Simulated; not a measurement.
# P vacancy in BP, part 4 of 4

Aim: make a P vacancy in a supercell of 48 atoms of BP, relax it, in the charges +2, +1, 0, and find its formation energy, moment and surroundings.

DFT PBE, scalar-relativistic, plane waves, PAW. Earlier steps stand in the parts before.

### 14 The output, continued: P vacancy (site b), charge +2, atoms relaxed at the host's cell, started again with a moment of 3 muB

The log, continued:

```text
  atom  14  B      0.00329913     0.00107625    -0.00095480
  atom  15  B     -0.00086204    -0.00228980    -0.00173898
  atom  16  B     -0.00404035    -0.00411018     0.00672870
  atom  17  B     -0.00258162     0.00231901    -0.00095480
  atom  18  B     -0.00546340     0.00011710     0.00384859
  atom  19  B      0.00263029    -0.00479000     0.00384859
  atom  20  B      0.00283312     0.00467289     0.00384859
  atom  21  B      0.00241405     0.00039835    -0.00173898
  atom  22  B     -0.00153934     0.00555414     0.00672870
  atom  23  B     -0.00155201     0.00189145    -0.00173898
  atom  24  B      0.00557970    -0.00144396     0.00672870
  atom  25  P     -0.01168380     0.01036778     0.00105632
  atom  26  P      0.00536975    -0.00993896    -0.00406294
  atom  27  P      0.01482066     0.00493458     0.00105632
  atom  28  P     -0.01129226     0.00031914    -0.00406294
  atom  29  P      0.00678934     0.00074754    -0.00509166
  atom  30  P     -0.00313686    -0.01530236     0.00105632
  atom  31  P      0.00592251     0.00961982    -0.00406294
  atom  32  P     -0.00404206     0.00550597    -0.00509166
  atom  33  P     -0.00274728    -0.00625351    -0.00509166
  atom  34  P      0.00000000     0.00000000    -0.00070350
  atom  35  P     -0.00000000    -0.00000000     0.00131388
  atom  36  P      0.00591350    -0.00281331     0.00581306
  atom  37  P     -0.00052035     0.00652789     0.00581306
  atom  38  P     -0.00195878    -0.00348003    -0.00867460
  atom  39  P     -0.00358898    -0.00019564    -0.00739129
  atom  40  P     -0.00539315    -0.00371458     0.00581306
  atom  41  P      0.00119625    -0.00885848     0.00475047
  atom  42  P      0.00707354     0.00546522     0.00475047
  atom  43  P     -0.00826979     0.00339326     0.00475047
  atom  44  P      0.00399318     0.00004366    -0.00867460
  atom  45  P      0.00162506     0.00320597    -0.00739129
  atom  46  P     -0.00203440     0.00343636    -0.00867460
  atom  47  P      0.00196392    -0.00301033    -0.00739129
  max |Σ_I F_I| component: 5.74e-6 eV/Å
--- Charged-cell corrections in eV (Makov–Payne, q = +2.000 e, ε = [9.033, 9.033, 9.557]) ---
  F (periodic)     = -21154.780058  (uncorrected; the corrections below are reported, never added to it)
  E_corr1          = +1.075532  (monopole, q²α_M/2ε̄L, of the cell on which ε is isotropic)
  F Makov-Payne    = -21153.704526  (F + E_corr1; no measured alignment; for a localised charge, not one spread in a band: unchecked)
  no potential alignment in this run, which stands beside a crystal: run the host's input off dft write-host-input, and read the two finished runs by dft place-levels (neither reads a slab, a wire or a sheet, whose cell leaves a vacuum)
--- Band table (eV; the first three rows and the last of 8) ---
[... 4 lines left out ...]
--- Relaxed structure (2 steps of the walk, 2 accepted, 0 SCFs on fresh bases) ---
  F+E_penalty+E_count = -21154.78005812 eV   max|allowed force component| = 1.530e-2 eV/Å
  atoms:
    - { symbol: B, position: [1.0142972809333333, 0.1809639476, 0.34763061426666664] }
    - { symbol: B, position: [0.6657082023333334, 0.33369127760000006, 0.5002359477333335] }
    - { symbol: B, position: [0.33306815843333326, 1.0002829270666667, 0.16527573703333326] }
    - { symbol: B, position: [0.16690261440000004, 0.8323748690000001, 0.5003579442666668] }
    - { symbol: B, position: [0.8319424037, 0.4997348251000001, 0.16694959373333335] }
    - { symbol: B, position: [0.49916180133333327, 0.6655287186666669, 0.3332715246] }
    - { symbol: B, position: [0.16702461093333343, 0.3335692810666667, 0.9990415356666669] }
    - { symbol: B, position: [0.8336162604000001, 0.9986090703666668, 0.6664014917666669] }
    - { symbol: B, position: [0.4988620519999999, 0.1666048579333334, 0.8324951346666668] }
    - { symbol: B, position: [0.9999381912666667, 0.665828468, 0.8321953853333335] }
    - { symbol: B, position: [0.6675774440666667, 0.8342441107333335, 1.0009107774000003] }
    - { symbol: B, position: [0.3330427076, 0.4997093742666669, 0.6663760409333336] }
    - { symbol: B, position: [0.3332361684666667, 0.16645221363333346, 0.4998112527666667] }
    - { symbol: B, position: [0.9997855469666667, 0.3331445861000001, 0.6665695018000002] }
    - { symbol: B, position: [0.6437722712333334, 0.9954386632000001, 0.3473282694333334] }
    - { symbol: B, position: [0.4994740755333333, 0.8327388514666667, 0.6662633057666668] }
    - { symbol: B, position: [0.1664779194333334, 0.4999028351333335, 0.3331188803000001] }
    - { symbol: B, position: [0.8322956630333334, 0.6648994391000002, 0.49981673120000003] }
    - { symbol: B, position: [0.4982327724333333, 0.33315006453333346, 0.1656289963666668] }
    - { symbol: B, position: [0.16648339786666677, 0.9989623297000001, 0.831566105766667] }
    - { symbol: B, position: [0.8287719965333334, 0.18066160276666682, 0.977105604566667] }
    - { symbol: B, position: [0.3329299724333334, 0.6661407422000001, 0.9994055181333336] }
    - { symbol: B, position: [1.0139949361, 0.8104389379000002, 0.1621053298666667] }
    - { symbol: B, position: [0.6660721848000001, 0.4995966391000001, 0.8328074088666668] }
    - { symbol: P, position: [0.5434761350666667, 0.21106140413333338, 0.3737448035333334] }
    - { symbol: P, position: [0.20875959803333333, 0.8782360682000001, 0.04096945639999994] }
    - { symbol: P, position: [0.04041147020000008, 0.7101428017333336, 0.37772807080000004] }
    - { symbol: P, position: [0.7076361230666666, 0.3754262647000001, 0.04490273486666668] }
    - { symbol: P, position: [0.37467400343333346, 0.5423259907000001, 0.20826552393333336] }
    - { symbol: P, position: [0.04439473746666667, 0.20707813686666673, 0.8768094684000001] }
    - { symbol: P, position: [0.7115694015333334, 0.8743027897333334, 0.5420929313666667] }
    - { symbol: P, position: [0.37565932403333324, 0.04159885726666679, 0.7080073367666668] }
    - { symbol: P, position: [0.8749321905999999, 0.5413406701, 0.7089926573666667] }
    - { symbol: P, position: [0.5424860591666667, 0.7091527258333333, 0.8758193925000002] }
    - { symbol: P, position: [0.20896248740000012, 0.37562915406666675, 0.5422958207333335] }
    - { symbol: P, position: [0.2092788676333333, 0.039077946600000135, 0.37415338500000006] }
    - { symbol: P, position: [0.8724112799333333, 0.20748671833333338, 0.5426122009666667] }
    - { symbol: P, position: [0.5410830017333335, 0.8748731375000001, 0.2093156932000001] }
    - { symbol: P, position: [0.37560351280000004, 0.7080849741000002, 0.5423170195333333] }
    - { symbol: P, position: [0.04082005166666669, 0.3759455343000001, 0.20574461326666674] }
    - { symbol: P, position: [0.7081910438000001, 0.5418355988333335, 0.37542928546666676] }
    - { symbol: P, position: [0.3751689321666666, 0.20876261880000005, 0.04152437713333332] }
    - { symbol: P, position: [0.04209595213333339, 0.8748577104666668, 0.7085022655000002] }
    - { symbol: P, position: [0.7082064708333334, 0.04264902653333341, 0.8744163350666668] }
    - { symbol: P, position: [0.20898368620000002, 0.5422701794666668, 0.8747516407666669] }
    - { symbol: P, position: [0.8759823598666667, 0.7077496684, 0.041539804166666694] }
    - { symbol: P, position: [0.5414183074333333, 0.3756503528666668, 0.7089368461333335] }
--- Löwdin populations: 47 sites ---
  site symbol       q [e]    m [muB]
     0      B      3.4289     0.1045
     1      B      3.6568     0.0014
     2      B      3.6565     0.0026
     3      B      3.6568     0.0014
     4      B      3.6565     0.0026
     5      B      3.6507     0.0026
     6      B      3.6568     0.0014
     7      B      3.6565     0.0026
     8      B      3.6507     0.0026
     9      B      3.6507     0.0026
    10      B      3.6224     0.0092
    11      B      3.6581     0.0001
    12      B      3.6184     0.0157
    13      B      3.6184     0.0157
    14      B      3.4445     0.0916
    15      B      3.6376     0.0098
    16      B      3.6184     0.0157
    17      B      3.6589     0.0038
    18      B      3.6589     0.0038
    19      B      3.6589     0.0038
    20      B      3.4445     0.0916
    21      B      3.6376     0.0098
    22      B      3.4445     0.0916
    23      B      3.6376     0.0098
    24      P      4.2032    -0.0020
    25      P      4.2008    -0.0019
    26      P      4.2032    -0.0020
    27      P      4.2008    -0.0019
    28      P      4.2168     0.0023
    29      P      4.2032    -0.0020
    30      P      4.2008    -0.0019
    31      P      4.2168     0.0023
    32      P      4.2168     0.0023
    33      P      4.2245     0.0078
    34      P      4.2180     0.0064
    35      P      4.2051    -0.0031
    36      P      4.2051    -0.0031
    37      P      4.2053    -0.0024
    38      P      4.2128    -0.0002
    39      P      4.2051    -0.0031
    40      P      4.2065    -0.0005
    41      P      4.2065    -0.0005
    42      P      4.2065    -0.0005
    43      P      4.2053    -0.0024
    44      P      4.2128    -0.0002
    45      P      4.2053    -0.0024
    46      P      4.2128    -0.0002
  spilling = 0.008251 (of n_electrons = 185.000000)
```

Run time: 27 s. Hardware: 4 threads of Intel Xeon 6975P-C (Granite Rapids), shared host; peak memory 2.1 GiB.

Step by step:

| step | energy from step 1 (eV/cell) | largest force component (eV/Å) |
| --- | --- | --- |
| 1 | 0.0000 | 0.0153 |
| 2 | 0.0000 | 0.0153 |

Step 1 is the start. Step 2 solves the same geometry again.

Total moment 0.50 μB. The largest moments inside atomic spheres (μB): no single atom.

For the maps the cell is shifted so that the defect's site lies at its middle.

Density in a lattice plane of the grid's cell (edges 8.31 and 8.31 Å, at 0.491 of the third edge), which holds P.

Ten even steps from ' ' (0.03 e/Å³) to '@' (0.89 e/Å³):
```
--++++::      ..::++****##==::....      ..--**++
##**--..      ..::==**%%##==::..          ..==**
==--..        ....::======::..            ..::--
::..      ..................        ..::::----::
....  ....::--::....            ..::==++****++--
..    ..--++**++--..          ..::==##==--****--
..    ::==%%%%**--..          ..::++##--  ==**--
..    ..==####++--..            ..--******@@##--
::......::====--..                ..::==##@@%%++
==--::..........                      ..--**%%##
##==::....                            ..::++****
##==::..                              ..::==##%%
==--..                                ....::==++
....        ..::::::::..            ............
        ..::==++****==::..      ..::::::::..    
    ....::++##==--****--..    ..::==++++--..    
..::::::--++##--  ==**--..    ..--**%%##++--::..
++++==--::==******@@##--..    ..--**##**%%##**++
++##**--::..::==##@@%%++::......::==++**##%%@@##
  ==**--..    ..--**%%##==--::....::::::--**%%--
```
Columns run along the first of these edges and rows up along the second, over one cell in 24 and 20 even steps from the bottom left corner. Atoms in the plane (fractional): P at (0.99, 0.99), P at (0.83, 0.66), P at (0.33, 0.16).

ELF in the same plane.

Ten even steps from ' ' (0.01) to '@' (0.94):
```
..::++++..    ..====::..==**==--::::....::++**--
%%##++--      ::==++++++##**==::..        --**%%
##**--..    ..::--++****##++::          ..::++##
==::..    ..::::::::::--==--..    ..--==++++++==
--......--======--::..  ........::==++++**%%%%**
--....--********++--..    ..::--++##**..  ++%%**
::  ..--****====++==::    ..::==##%%##    ..****
::    --****==--====--....::::==**####++==%%@@**
==::..::==****++++==--::::::::::--==++**@@@@@@##
====--::--==++==----::::--::....    ..--##%%##==
==**==--::::::........::::::..        ::====::..
##**==::..          ..::::....      ..::==++++++
##++::        ....::----::..        ..::==++****
--::..    ..--==++****++--::..    ..::----::::--
........::==******%%%%**--::....::--====--..    
  ..::::++##**..  ==##**--....::++****++==::..  
========**%%##    ..**++::    --**##++--==++==--
##%%##++++####++++%%%%**::    ::++**--..++%%%%##
::##%%**----==**@@@@@@##==::..::==++====%%@@@@++
  ..****::  ..--##%%##======--::--======##@@##  
```
Columns run along the first of these edges and rows up along the second, over one cell in 24 and 20 even steps from the bottom left corner. Atoms in the plane (fractional): P at (0.99, 0.99), P at (0.83, 0.66), P at (0.33, 0.16).

Both are smooth fields of the valence electrons: close to the nuclei they are not physical.

Spin density (up less down) in a lattice plane of the grid's cell (edges 8.31 and 8.31 Å, at 0.491 of the third edge), which holds P.

Ten even steps from '0' (0.00 e/Å³) to '9' (0.03 e/Å³):
```
000000000000000000000000
000000000010000000000000
000000000000000000000000
000001000000000000000000
000112100000000000000111
000134201111111000000111
001245235322222210000000
000111299643333321000000
000000267543333321000000
000000123433333321000000
000000012233333211000000
000000001233332210000000
000000000123332100000000
000000000012221000000000
000000000001110000000000
000000000000000000110000
000000000000000000110000
000000110000000000000000
000000000000000000000000
000000000000000000000000
```
Columns run along the first of these edges and rows up along the second, over one cell in 24 and 20 even steps from the bottom left corner. Atoms in the plane (fractional): P at (0.99, 0.99), P at (0.83, 0.66), P at (0.33, 0.16).

Outside the cores ELF peaks at 0.96 on the B–P line, 0.9 Å from B.

Both starts end within 3 meV of each other, with 0.50 and 0.50 μB.

### 15 Energies of the defect

| charge | E(defect cell) - E(host) (eV) | image and alignment correction (eV) | over the neutral state, Fermi level at the valence top (eV) | formation energy (eV) | moment over the host's (μB) | largest move (Å) | neighbours |
| --- | --- | --- | --- | --- | --- | --- | --- |
| +2 | 743.449 | -0.169 | 0.754 | 6.55 | 0.50 | 0.23 | 3 B at 2.18 Å, 1 B at 2.21 Å |
| +1 | 751.873 | -0.253 | -0.377 | 5.42 | 0.00 | 0.15 | 3 B at 2.10 Å, 1 B at 2.14 Å |
| 0 | 761.469 | 0.000 | 0.000 | 5.79 | 1.00 | 0.14 | 3 B at 2.07 Å, 1 B at 2.13 Å |

Atoms are taken from and returned to the elements' standard states: P -755.674 eV an atom at this level. Charged cells are corrected for image charges with the static dielectric tensor and aligned with the host's potential at far atoms (dft place-levels); the valence top of the host lies at 9.471 eV on the runs' scale, and no band-filling term is added.

| Fermi level (eV) | charge +2 | charge +1 | charge 0 |
| --- | --- | --- | --- |
| 0.00 | 6.55 | 5.42 | 5.79 |
| 0.27 | 7.09 | 5.69 | 5.79 |
| 0.54 | 7.62 | 5.96 | 5.79 |
| 0.81 | 8.16 | 6.22 | 5.79 |
| 1.08 | 8.70 | 6.49 | 5.79 |

### 16 What came out

This closing draws on all 4 parts.

| quantity | value |
| --- | --- |
| formation energy, neutral | 5.79 eV |
| moment, neutral | 1.00 μB |
| nearest atoms after relaxation, one image of each, neutral | 3 B at 2.07 Å, 1 B at 2.13 Å |
| level (+2/+1) above the valence top | -1.13 eV (outside the gap) |
| level (+1/0) above the valence top | 0.38 eV |

What this shows: The neutral defect costs 5.79 eV against the elements. With elemental P as the reservoir this is the highest cost; P-poor conditions lower it. The neutral defect changes the cell's moment by 1.00 μB. Among the charges computed the stable one is +1 at the valence top, changing to 0 at 0.38 eV, in a gap of 1.08 eV. In charge +2 the extra carrier would gain by moving to a band edge of the host at this level and cell size; a small cell and a semilocal functional both favour that, so a real bound level isn't ruled out. The alignment term, up to 1.24 eV here, is marked as doubtful by the program in a cell of this size. Levels are placed in the host's Kohn-Sham gap, which is usually too small at this level and squeezes them. With 48 host sites the defect feels its images, so energies are good to tenths of an eV at best. A distortion of lower symmetry was not tried.
